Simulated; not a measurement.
# InGaP2: how settings move the results, part 2 of 3

Aim, for InGaP2: relax the cell with several choices of dispersion correction.

DFT r2SCAN, scalar-relativistic, plane waves, PAW for the base; runs at other levels say so in their headings and inputs. Steps at another level of theory say so in their titles or inputs.

### Step 4. Relaxation, dispersion correction: D3(BJ)+ATM

The input, input.yaml:

```yaml
crystal:
  lattice:
    - [2.0273717651, 1.1705036343, 6.6343427726]
    - [-2.0273717651, 1.1705036343, 6.6343427726]
    - [0.0, -2.3410072687, 6.6343427726]
  atoms:
    - { symbol: In, position: [0.500247, 0.500247, 0.500247] }
    - { symbol: Ga, position: [0.000219, 0.000219, 0.000219] }
    - { symbol: P, position: [0.119575, 0.119575, 0.119575] }
    - { symbol: P, position: [0.629958, 0.629958, 0.629958] }
basis:
  ecutwfc: 500
kpoints:
  mp_grid: { grid: [12, 12, 12] }
hamiltonian:
  xc: r2scan
  dispersion: d3bjatm
scf:
  occupations: { method: gaussian, width: 0.02 }
output:
  forces: true
  stress: true
  eigenvalues: true
  write_density: true
  write_potential: true
  elf: true
  volumetric_format: npy
relax:
  adjacent_minimum: "off"
  f_tol: 0.01
  max_steps: 60
  cell: { stress_tol: 0.05 }
```

Run with:

```console
$ dft run input.yaml --threads 1 --pin off --max-ram 2560MiB --backend cpu --events-out ev --progress --plain --runs-dir out
```

The program printed:

```text
Warning: RAYON_NUM_THREADS=1 ignored (pool sized by the plan → 1); use --threads N
basis.fft_grid_basis auto: the FFT boxes are laid along the combinations [[1, -1, 0], [0, 1, 0], [0, -1, 1]] of the cell's own vectors, 4.055, 7.035 and 4.055 Å long. The dense box has 30×54×30 points. Along the cell's own vectors, as sized, it would have 54×54×54, 3.24 times as many. Of the 6 symmetry operations that the crystal satisfies within crystal.symmetry.tolerance (time reversal apart; of a slab, those that keep its plane) the dense box along the cell's own vectors carries 6, and the one as laid loses 4 of those. basis.fft_grid_basis: typed keeps the cell's own vectors: state it where this run's energies or levels are differenced outside the engine with another run's, or held beside a run that keeps those vectors. Those combinations have planes normal to reciprocal vector 3, as the cell's own vectors have. Each planar average written beside output.write_density, output.write_potential has a row for each plane of the box: 30. The volumetric files lie along those combinations, not along the cell's own vectors: a cube or XSF file states them, and fields.json those of NumPy files.
Engine: dft, x86_64-unknown-linux-gnu
Pseudopotentials: kind: paw
Pseudopotential: In, paw, valence charge 13, recommended cutoff 500 eV (meta_gga), In.paw
Pseudopotential: Ga, paw, valence charge 13, recommended cutoff 500 eV (meta_gga), Ga.paw
Pseudopotential: P, paw, valence charge 5, recommended cutoff 500 eV (meta_gga), P.paw
Functional definition: r2SCAN
  parameter k0 = 0.174
  parameter k1 = 0.065
  parameter a1 = 4.9479
  exchange = r2scan_x(k0 = k0, k1 = k1, a1 = a1)
  correlation = r2scan_c
Crystal: 4 atoms, lattice volume = 94.462 Å³
Basis set: ecut = 500 eV, 2437 PW (Γ), FFT grids on a1−a2, a2, −a2+a3, exchange–correlation on 120×216×120 points (64 copies of the dense FFT grid, shifted against one another)
Bands: 22, of which v1, the nominal top of the filled ones, is band 18 counted from 1 (17 counted from 0)
Symmetry: 6 space group operations
Space group: R3m (ITA 160), of the structure as read, at distance tolerance 4.6e-5 Å
k-points: 189 of 1728 (time reversal used)
Non-local potential: In, projectors of the file, l = 0: 2, l = 1: 2, l = 2: 2, l = 3: 2
Non-local potential: Ga, projectors of the file, l = 0: 2, l = 1: 2, l = 2: 3, l = 3: 1
Non-local potential: P, projectors of the file, l = 0: 2, l = 1: 2, l = 2: 2
PAW form: soft (Blöchl's): semilocal exchange-correlation on the pseudo side does not see the compensation charge
PAW frozen core: In, regenerated for the run's functional (the file was generated under x = pbe(κ = 0.804, μ = 0.2195149727645171), c = pbe(β = 0.06672455060314922))
PAW frozen core: Ga, regenerated for the run's functional (the file was generated under x = pbe(κ = 0.804, μ = 0.2195149727645171), c = pbe(β = 0.06672455060314922))
PAW frozen core: P, regenerated for the run's functional (the file was generated under x = pbe(κ = 0.804, μ = 0.2195149727645171), c = pbe(β = 0.06672455060314922))
PAW one-centre angular grid: In, 590 points (default); XC on 289 of its mesh's 2783 points in the sphere
PAW one-centre angular grid: Ga, 590 points (default); XC on 160 Gauss nodes
PAW one-centre angular grid: P, 302 points (default); XC on 160 Gauss nodes
Initial density: superposition of atomic densities (neutral atoms: chi_scale 0, normalization atom), corrected by the library's trained network
Initial wavefunctions: pseudopotential atomic-orbital guess
Functional: x = r2scan, c = r2scan; τ floored in thin density (d = 2e-4 eV/Å³)
SCF iter   1: F=—  HF=-10922.547792 eV  |F-HF|=—  |Δ(HF+E_count)|=         —  Δρ=7.71e-3  dr2=3.97e-2  dr2_τ=1.67e-2  ethr=1.77e-3  ⟨swp⟩=6.7  Hψ=22642  notcnv=0
preconditioner: auto → Resta (q_TF=auto, 2.323 Å⁻¹)  ε∞=3.6  [insulator: Δε(μ)=0.920 eV  Ē_g=14.223 eV  σ=0.020 eV  W_gap=1.00  n_scr=22 (ndim 8)  ℏωp=22.9 eV  f_vac=0.020  D(μ)=0.00/eV (n_scr^D=0)  ε∞_Penn≈3.6]
SCF iter   2: F=—  HF=-10922.559076 eV  |F-HF|=—  |Δ(HF+E_count)|=   1.13e-2  Δρ=2.32e-3  dr2=3.72e-3  dr2_τ=2.00e-4  ethr=1.10e-4  ⟨swp⟩=3.0  Hψ=10494  notcnv=0
SCF iter   3: F=—  HF=-10922.558605 eV  |F-HF|=—  |Δ(HF+E_count)|=   4.71e-4  Δρ=1.63e-3  dr2=1.41e-3  dr2_τ=2.82e-5  ethr=1.03e-5  ⟨swp⟩=2.0  Hψ=8317  notcnv=0
SCF iter   4: F=—  HF=-10922.558713 eV  |F-HF|=—  |Δ(HF+E_count)|=   1.08e-4  Δρ=3.53e-4  dr2=1.16e-4  dr2_τ=3.75e-6  ethr=3.91e-6  ⟨swp⟩=3.0  Hψ=7847  notcnv=0
SCF iter   5: F=—  HF=-10922.558737 eV  |F-HF|=—  |Δ(HF+E_count)|=   2.43e-5  Δρ=7.54e-5  dr2=7.02e-6  dr2_τ=3.55e-7  ethr=3.23e-7  ⟨swp⟩=2.8  Hψ=7787  notcnv=0
SCF iter   6: F=—  HF=-10922.558740 eV  |F-HF|=—  |Δ(HF+E_count)|=   3.09e-6  Δρ=1.81e-5  dr2=6.36e-7  dr2_τ=1.92e-8  ethr=1.95e-8  ⟨swp⟩=2.2  Hψ=6593  notcnv=0
SCF iter   7: F=-10922.558740 eV  HF=-10922.558740 eV  |F-HF|=6.63e-9  |Δ(HF+E_count)|=   1.60e-7  Δρ=5.44e-6  dr2=3.24e-8  dr2_τ=2.22e-9  ethr=2.78e-10  ⟨swp⟩=12.8  Hψ=35149  notcnv=0
SCF 1 converged in 7 iterations: F = -10922.558740 eV  dr2 = 3.24e-8
relax step   1: F+E_penalty+E_count = -10922.55874047 eV  Δ(F+E_penalty+E_count) = +0.000e0 eV  max|allowed force component| = 4.901e-2 eV/Å  Δτ_max = 0.0000 Å  P = -2.724 GPa  Ω = 94.462 Å³  (7 SCF iters, dr2 threshold 1.00e-7 eV, accepted)
Crystal: 4 atoms, lattice volume = 90.754 Å³
Basis set: ecut = 500 eV, 2303 PW (Γ), FFT grids on a1−a2, a2, −a2+a3, exchange–correlation on 120×216×120 points (64 copies of the dense FFT grid, shifted against one another)
Initial density: handed on by an earlier stage of this run
Initial wavefunctions: those handed on with the density
iter 1 solved again at ethr=9.52e-6 eV; its pass at ethr=3.10e-3 eV (dr2=3.43e-3 eV) is discarded
SCF iter   1: F=—  HF=-10922.548908 eV  |F-HF|=—  |Δ(HF+E_count)|=         —  Δρ=1.62e-3  dr2=3.30e-3  dr2_τ=1.37e-2  ethr=9.52e-6  ⟨swp⟩=2.0  Hψ=27401  notcnv=0
preconditioner: auto → Resta (q_TF=auto, 2.339 Å⁻¹)  ε∞=3.7  [insulator: Δε(μ)=1.127 eV  Ē_g=14.267 eV  σ=0.020 eV  W_gap=1.00  n_scr=22 (ndim 8)  ℏωp=23.4 eV  f_vac=0.006  D(μ)=0.00/eV (n_scr^D=0)  ε∞_Penn≈3.7]
SCF iter   2: F=—  HF=-10922.588848 eV  |F-HF|=—  |Δ(HF+E_count)|=   3.99e-2  Δρ=1.30e-3  dr2=2.49e-3  dr2_τ=2.19e-5  ethr=9.16e-6  ⟨swp⟩=3.5  Hψ=9628  notcnv=0  defer=1
SCF iter   3: F=—  HF=-10922.588481 eV  |F-HF|=—  |Δ(HF+E_count)|=   3.67e-4  Δρ=4.77e-4  dr2=2.75e-4  dr2_τ=9.03e-6  ethr=6.93e-6  ⟨swp⟩=2.0  Hψ=5712  notcnv=0
SCF iter   4: F=—  HF=-10922.588526 eV  |F-HF|=—  |Δ(HF+E_count)|=   4.55e-5  Δρ=1.96e-4  dr2=2.86e-5  dr2_τ=7.57e-7  ethr=7.64e-7  ⟨swp⟩=2.0  Hψ=7560  notcnv=0
SCF iter   5: F=—  HF=-10922.588530 eV  |F-HF|=—  |Δ(HF+E_count)|=   3.39e-6  Δρ=1.09e-4  dr2=1.56e-5  dr2_τ=1.50e-7  ethr=7.95e-8  ⟨swp⟩=2.0  Hψ=7498  notcnv=0
SCF iter   6: F=—  HF=-10922.588523 eV  |F-HF|=—  |Δ(HF+E_count)|=   7.12e-6  Δρ=6.98e-5  dr2=5.77e-6  dr2_τ=4.70e-8  ethr=4.33e-8  ⟨swp⟩=2.0  Hψ=7164  notcnv=0
SCF iter   7: F=—  HF=-10922.588522 eV  |F-HF|=—  |Δ(HF+E_count)|=   3.73e-7  Δρ=2.44e-5  dr2=6.77e-7  dr2_τ=8.87e-9  ethr=1.60e-8  ⟨swp⟩=2.1  Hψ=5062  notcnv=0
SCF iter   8: F=-10922.588522 eV  HF=-10922.588522 eV  |F-HF|=1.83e-8  |Δ(HF+E_count)|=   2.63e-8  Δρ=5.88e-6  dr2=5.12e-8  dr2_τ=5.91e-10  ethr=1.11e-9  ⟨swp⟩=11.4  Hψ=32587  notcnv=0
SCF 2 converged in 8 iterations: F = -10922.588522 eV  dr2 = 5.12e-8
relax step   2: F+E_penalty+E_count = -10922.58852229 eV  Δ(F+E_penalty+E_count) = -2.978e-2 eV  max|allowed force component| = 1.908e-1 eV/Å  Δτ_max = 0.0144 Å  P = +0.194 GPa  Ω = 90.754 Å³  energy of the carried Pulay correction = +6.158e-4 eV  (8 SCF iters, dr2 threshold 4.00e-7 eV, accepted)
Crystal: 4 atoms, lattice volume = 90.878 Å³
Basis set: ecut = 500 eV, 2315 PW (Γ), FFT grids on a1−a2, a2, −a2+a3, exchange–correlation on 120×216×120 points (64 copies of the dense FFT grid, shifted against one another)
iter 1 solved again at ethr=1.58e-6 eV; its pass at ethr=3.10e-3 eV (dr2=5.69e-4 eV) is discarded
SCF iter   1: F=—  HF=-10922.590042 eV  |F-HF|=—  |Δ(HF+E_count)|=         —  Δρ=7.05e-4  dr2=6.21e-4  dr2_τ=5.68e-4  ethr=1.58e-6  ⟨swp⟩=3.3  Hψ=25667  notcnv=0
preconditioner: auto → Resta (q_TF=auto, 2.338 Å⁻¹)  ε∞=3.7  [insulator: Δε(μ)=1.142 eV  Ē_g=14.252 eV  σ=0.020 eV  W_gap=1.00  n_scr=22 (ndim 8)  ℏωp=23.4 eV  f_vac=0.011  D(μ)=0.00/eV (n_scr^D=0)  ε∞_Penn≈3.7]
SCF iter   2: F=—  HF=-10922.590588 eV  |F-HF|=—  |Δ(HF+E_count)|=   5.46e-4  Δρ=3.89e-4  dr2=1.05e-4  dr2_τ=3.20e-6  ethr=1.58e-6  ⟨swp⟩=2.0  Hψ=6374  notcnv=0
SCF iter   3: F=—  HF=-10922.590610 eV  |F-HF|=—  |Δ(HF+E_count)|=   2.25e-5  Δρ=1.27e-4  dr2=1.15e-5  dr2_τ=2.98e-7  ethr=2.92e-7  ⟨swp⟩=2.6  Hψ=6207  notcnv=0
SCF iter   4: F=—  HF=-10922.590615 eV  |F-HF|=—  |Δ(HF+E_count)|=   4.22e-6  Δρ=2.24e-5  dr2=4.23e-7  dr2_τ=2.33e-8  ethr=3.19e-8  ⟨swp⟩=2.0  Hψ=7501  notcnv=0
SCF iter   5: F=-10922.590615 eV  HF=-10922.590615 eV  |F-HF|=1.27e-7  |Δ(HF+E_count)|=  7.13e-10  Δρ=1.19e-5  dr2=1.15e-7  dr2_τ=2.28e-9  ethr=1.11e-9  ⟨swp⟩=12.7  Hψ=40848  notcnv=0
SCF 3 converged in 5 iterations: F = -10922.590615 eV  dr2 = 1.15e-7
relax step   3: F+E_penalty+E_count = -10922.59061456 eV  Δ(F+E_penalty+E_count) = -2.092e-3 eV  max|allowed force component| = 4.810e-2 eV/Å  Δτ_max = 0.0169 Å  P = +0.020 GPa  Ω = 90.878 Å³  energy of the carried Pulay correction = +5.949e-4 eV  (5 SCF iters, dr2 threshold 4.00e-7 eV, accepted)
Crystal: 4 atoms, lattice volume = 90.930 Å³
iter 1 solved again at ethr=1.02e-7 eV; its pass at ethr=3.10e-3 eV (dr2=3.66e-5 eV) is discarded
SCF iter   1: F=—  HF=-10922.590706 eV  |F-HF|=—  |Δ(HF+E_count)|=         —  Δρ=1.94e-4  dr2=3.60e-5  dr2_τ=5.01e-5  ethr=1.02e-7  ⟨swp⟩=3.5  Hψ=26246  notcnv=0
preconditioner: auto → Resta (q_TF=auto, 2.338 Å⁻¹)  ε∞=3.7  [insulator: Δε(μ)=1.137 eV  Ē_g=14.251 eV  σ=0.020 eV  W_gap=1.00  n_scr=22 (ndim 8)  ℏωp=23.4 eV  f_vac=0.011  D(μ)=0.00/eV (n_scr^D=0)  ε∞_Penn≈3.7]
SCF iter   2: F=—  HF=-10922.590768 eV  |F-HF|=—  |Δ(HF+E_count)|=   6.23e-5  Δρ=1.20e-4  dr2=1.09e-5  dr2_τ=1.89e-7  ethr=1.00e-7  ⟨swp⟩=2.0  Hψ=5664  notcnv=0
SCF iter   3: F=—  HF=-10922.590769 eV  |F-HF|=—  |Δ(HF+E_count)|=   4.59e-7  Δρ=3.03e-5  dr2=9.94e-7  dr2_τ=4.88e-8  ethr=3.04e-8  ⟨swp⟩=2.0  Hψ=5371  notcnv=0
SCF iter   4: F=-10922.590769 eV  HF=-10922.590769 eV  |F-HF|=1.44e-8  |Δ(HF+E_count)|=   1.94e-8  Δρ=7.02e-6  dr2=7.00e-8  dr2_τ=2.45e-9  ethr=4.02e-10  ⟨swp⟩=10.0  Hψ=35962  notcnv=0
SCF 4 converged in 4 iterations: F = -10922.590769 eV  dr2 = 7.00e-8
  Residual-converged pass: ⟨swp⟩=1.1  Hψ=4940  notcnv=0  max |occ|·‖R‖ = 7.1e-9 eV (tolerance 1.0e-8 eV)  dr2=7.00e-8  dr2_τ=2.45e-9  dr2_onsite=1.21e-8  max |Δocc| = 0.0e0
relax step   4: F+E_penalty+E_count = -10922.59076868 eV  Δ(F+E_penalty+E_count) = -1.541e-4 eV  max|allowed force component| = 1.723e-3 eV/Å  Δτ_max = 0.0038 Å  P = -0.007 GPa  Ω = 90.930 Å³  energy of the carried Pulay correction = +5.861e-4 eV  (4 SCF iters, dr2 threshold 1.45e-7 eV, accepted)
Initial wavefunctions: pseudopotential atomic-orbital guess (no wavefunctions were taken with the density)
iter 1 solved again at ethr=4.59e-7 eV; its pass at ethr=3.10e-3 eV (dr2=1.65e-4 eV) is discarded
SCF iter   1: F=—  HF=-10922.590228 eV  |F-HF|=—  |Δ(HF+E_count)|=         —  Δρ=3.82e-5  dr2=4.86e-7  dr2_τ=4.08e-7  ethr=4.59e-7  ⟨swp⟩=3.1  Hψ=34237  notcnv=0
preconditioner: auto → Resta (q_TF=auto, 2.338 Å⁻¹)  ε∞=3.7  [insulator: Δε(μ)=1.138 eV  Ē_g=14.251 eV  σ=0.020 eV  W_gap=1.00  n_scr=22 (ndim 8)  ℏωp=23.4 eV  f_vac=0.011  D(μ)=0.00/eV (n_scr^D=0)  ε∞_Penn≈3.7]
SCF iter   2: F=—  HF=-10922.590230 eV  |F-HF|=—  |Δ(HF+E_count)|=   1.87e-6  Δρ=2.29e-5  dr2=2.23e-7  dr2_τ=1.75e-8  ethr=1.35e-9  ⟨swp⟩=2.6  Hψ=7743  notcnv=0
SCF iter   3: F=—  HF=-10922.590230 eV  |F-HF|=—  |Δ(HF+E_count)|=   1.12e-7  Δρ=3.05e-6  dr2=1.20e-8  dr2_τ=5.01e-10  ethr=6.19e-10  ⟨swp⟩=2.0  Hψ=7465  notcnv=0
SCF iter   4: F=—  HF=-10922.590230 eV  |F-HF|=—  |Δ(HF+E_count)|=   9.84e-9  Δρ=1.67e-6  dr2=2.55e-9  dr2_τ=2.90e-11  ethr=3.34e-11  ⟨swp⟩=2.0  Hψ=7558  notcnv=0
SCF iter   5: F=—  HF=-10922.590230 eV  |F-HF|=—  |Δ(HF+E_count)|=  4.82e-10  Δρ=9.84e-7  dr2=4.61e-10  dr2_τ=1.17e-11  ethr=7.10e-12  ⟨swp⟩=2.0  Hψ=7543  notcnv=0
SCF iter   6: F=—  HF=-10922.590230 eV  |F-HF|=—  |Δ(HF+E_count)|=  3.64e-11  Δρ=3.80e-7  dr2=9.54e-11  dr2_τ=9.95e-13  ethr=1.28e-12  ⟨swp⟩=2.0  Hψ=7372  notcnv=0
SCF iter   7: F=-10922.590230 eV  HF=-10922.590230 eV  |F-HF|=1.09e-11  |Δ(HF+E_count)|=  3.09e-11  Δρ=6.09e-8  dr2=4.69e-12  dr2_τ=2.20e-13  ethr=1.00e-12  ⟨swp⟩=8.0  Hψ=24556  notcnv=0
SCF 5 converged in 7 iterations: F = -10922.590230 eV  dr2 = 4.69e-12
relax step   5: F+E_penalty+E_count = -10922.59023028 eV  Δ(F+E_penalty+E_count) = +5.384e-4 eV  max|allowed force component| = 1.799e-3 eV/Å  Δτ_max = 0.0000 Å  P = -0.011 GPa  Ω = 90.930 Å³  stress off target by 1.99e-2 GPa  SCF on the basis re-selected at this cell (its energy is not comparable with the rows above)  (7 SCF iters)
basis re-selected at this cell: Δ(F+E_penalty+E_count) = +5.384e-4 eV, ΔP = -0.004 GPa vs the last step (what re-selecting the basis moved, of the pressure what is left beyond the Pulay correction that the steps carried, after the strain that the cell walked since its last selection, with what the two solves' SCF thresholds leave and, on support functions, any second-order correction that the steps lacked; it is no measure of the basis error at this ecutwfc). This SCF's stress stands 1.99e-2 GPa from its target on what of the cell is left free (relax.cell.stress_tol is 5.00e-2 GPa) and its largest allowed force component is 1.80e-3 eV/Å (relax.f_tol is 1.00e-2 eV/Å): within both
SCF converged after 7 iterations
Free energy (F): -10922.590230 eV
Harris-Foulkes:  -10922.590230 eV  (|F-HF|=1.09e-11)
Internal energy: -10922.590230 eV  (E = F + TS)
E sigma→0 (E₀):  -10922.590230 eV
Fermi energy:    7.535144 eV
--- Per-component energies (eV) ---
  E_band       = -129.911412
  E_kinetic    = 498.637442
  E_local      = -3620.460245  (includes V_loc(G=0)·N_el)
  E_nonlocal   = 862.317281
  E_hartree    = 1582.780077
  E_xc         = -379.841803
  E_vxc        = -295.865738  (∫ρ·V_xc dr)
  E_paw        = -7341.678408  (= ΣΔE_a)
  E_vpaw       = -756.330400  (= ΣTr[D̂ρ^β])
  E_aug_tail   = -0.000029  (compensation charges beyond the density's cutoff)
  E_vtau       = 16.230059  (kinetic-family band-sum trace: ∫τ·v_τ [+ j·A + Jᵃ·Aᵃ] dr)
  E_ewald      = -2523.940042
  E_disp       = -0.535295  (pairwise vdW)
  E_core_change = 0.130792  (= ΣΔE_core)
  E_smearing   = -0.000000  (= −TS)
  E_closure    = -0.000000  (closes the sum)
  Σ components = -10922.590230   (vs F -10922.590230, Δ=0.00e0)
--- Forces (eV/Å), atoms counted from 1 ---
  atom   1  In    -0.00000000    -0.00000000     0.00179914
  atom   2  Ga     0.00000000    -0.00000000     0.00005988
  atom   3  P      0.00000000     0.00000000    -0.00096870
  atom   4  P     -0.00000000     0.00000000    -0.00089009
  max |Σ_I F_I| component: 2.31e-7 eV/Å
--- Stress (GPa, compression-positive) ---
       -0.006770       0.000000       0.000000
        0.000000      -0.006770       0.000000
        0.000000       0.000000      -0.019877
  P = ⅓ Tr σ = -0.0111 GPa (-0.111 kbar)
--- Band table (eV; the first three rows and the last of 189) ---
  k-point 0: bands = ["-8.2943", "-8.2194", "-8.2194", "-8.1432", "-8.1432", "-7.8644", "-7.7930", "-7.7930", "-7.6215", "-7.6215", "-5.6379", "-3.6444", "0.4569", "5.6673", "5.6673", "6.7441", "6.9658", "6.9658", "8.1042", "9.1092", "11.0454", "11.0454"]
  k-point 1: bands = ["-8.2937", "-8.2225", "-8.2173", "-8.1441", "-8.1429", "-7.8666", "-7.7951", "-7.7876", "-7.6247", "-7.6208", "-5.5555", "-3.5901", "0.5101", "5.0936", "5.5713", "6.2679", "6.6639", "6.7988", "8.6934", "9.5298", "10.9339", "11.2893"]
  k-point 2: bands = ["-8.2925", "-8.2304", "-8.2116", "-8.1466", "-8.1418", "-7.8803", "-7.7923", "-7.7732", "-7.6330", "-7.6184", "-5.3145", "-3.4370", "0.6463", "4.0802", "5.1038", "5.3346", "6.3301", "6.4055", "9.3876", "10.1314", "10.7803", "11.6769"]
  k-point 188: bands = ["-8.2904", "-8.2183", "-8.2183", "-8.1422", "-8.1422", "-7.8756", "-7.7949", "-7.7949", "-7.6221", "-7.6221", "-5.0441", "-4.6862", "2.8970", "3.2391", "5.8892", "5.8892", "6.5669", "6.5669", "8.5448", "9.8488", "11.5406", "11.5406"]
--- Relaxed structure (4 steps of the walk, 4 accepted, 1 SCFs on fresh bases) ---
  F+E_penalty+E_count = -10922.59023028 eV   max|allowed force component| = 1.799e-3 eV/Å   (the final SCF, on the basis selected at the relaxed cell)
  cell:  # Å, volume = 90.9297 Å³
    - [1.999355019798723, 1.1543281588699257, 6.566521888002929]
    - [-1.999355019798723, 1.1543281588699257, 6.566521888002929]
    - [-6.7106790176813e-34, -2.3086563177893407, 6.56652188799423]
  atoms:
    - { symbol: In, position: [0.5006954894253006, 0.5006954894253006, 0.5006954894253005] }
    - { symbol: Ga, position: [0.00017641400977048, 0.00017641400977048, 0.00017641400977047998] }
    - { symbol: P, position: [0.11923798903043785, 0.11923798903043785, 0.11923798903043782] }
    - { symbol: P, position: [0.6298891075344912, 0.6298891075344912, 0.629889107534491] }
```

Run time: 7.8 min. Hardware: 1 thread of Intel Xeon Platinum 8259CL at 2.50GHz (Skylake/Cascade Lake), shared host; peak memory 0.97 GiB.

Relaxation path:

| step | energy from step 1 (eV/cell) | largest force component (eV/Å) | pressure (GPa) | volume (Å³) |
| --- | --- | --- | --- | --- |
| 1 | 0.0000 | 0.0490 | -2.72 | 94.46 |
| 2 | -0.0298 | 0.1908 | 0.19 | 90.75 |
| 3 | -0.0319 | 0.0481 | 0.02 | 90.88 |
| 4 | -0.0320 | 0.0017 | -0.01 | 90.93 |
| 5 | -0.0315 | 0.0018 | -0.01 | 90.93 |

Step 1 is the start. Step 5 repeats the geometry before it on a plane-wave basis chosen anew for that cell, so its energy need not be comparable with the rows above.

Lengths and angles in the start's conventional setting:

|  | before | after | change |
| --- | --- | --- | --- |
| a (Å) | 4.055 | 3.999 | -1.4 % |
| b (Å) | 4.055 | 3.999 | -1.4 % |
| c (Å) | 19.903 | 19.700 | -1.0 % |
| volume (Å³/atom) | 23.62 | 22.73 | -3.7 % |
| shortest distance (Å) | 2.376 | 2.345 | -1.3 % |
| space group (0.01 Å) | R3m | R3m | same |

The run keeps the 6 symmetry operations of the start, so it could not have lowered the symmetry.

Axes a, b and c in the maps are those of this run's conventional cell (a, b, c = 3.999, 3.999, 19.700 Å).

Density in a lattice plane of the grid's cell (edges 4.00 and 19.70 Å, at 0.000 of the third edge), which holds In and Ga and P.

Ten even steps from '0' (0.02 e/Å³) to '9' (52.53 e/Å³):
```
000000
000000
000000
000000
000000
000000
000000
000000
000000
200000
000000
000000
000000
000000
000000
000000
000000
000000
000000
900000
```
Columns run along the first of these edges and rows up along the second, over one cell in 6 and 20 even steps from the bottom left corner. Atoms in the plane (fractional): In at (0.00, 0.50), Ga at (1.00, 0.00), P at (0.00, 0.12), P at (0.00, 0.63).

ELF in the same plane.

Values, 12 rows by 6 columns:
```
0.09 0.11 0.31 0.44 0.31 0.11
0.02 0.13 0.31 0.28 0.31 0.13
0.01 0.05 0.39 0.60 0.39 0.05
0.63 0.82 0.52 0.22 0.52 0.82
0.90 0.78 0.31 0.04 0.31 0.78
0.00 0.17 0.32 0.51 0.32 0.17
0.10 0.14 0.39 0.50 0.39 0.14
0.02 0.13 0.52 0.60 0.52 0.13
0.01 0.04 0.31 0.51 0.31 0.04
0.67 0.74 0.32 0.21 0.32 0.74
0.85 0.79 0.39 0.05 0.39 0.79
0.39 0.17 0.51 0.58 0.51 0.17
```
Columns run along the first of these edges and rows up along the second, over one cell in 6 and 12 even steps from the bottom left corner. Atoms in the plane (fractional): In at (0.00, 0.50), Ga at (1.00, 0.00), P at (0.00, 0.12), P at (0.00, 0.63).

Both are smooth fields of the valence electrons: close to the nuclei they are not physical.

Outside the cores ELF peaks at 0.91 on the P–Ga line, 0.9 Å from P; 0.91 in the shell around P, 0.7 Å from P; 0.91 on the P–In line, 0.8 Å from P.

This run gives -2730.6476 eV/atom at zero smearing, volume 22.73 Å³/atom and a gap of 1.14 eV on the mesh.

(Continued in part 3 of 3.)
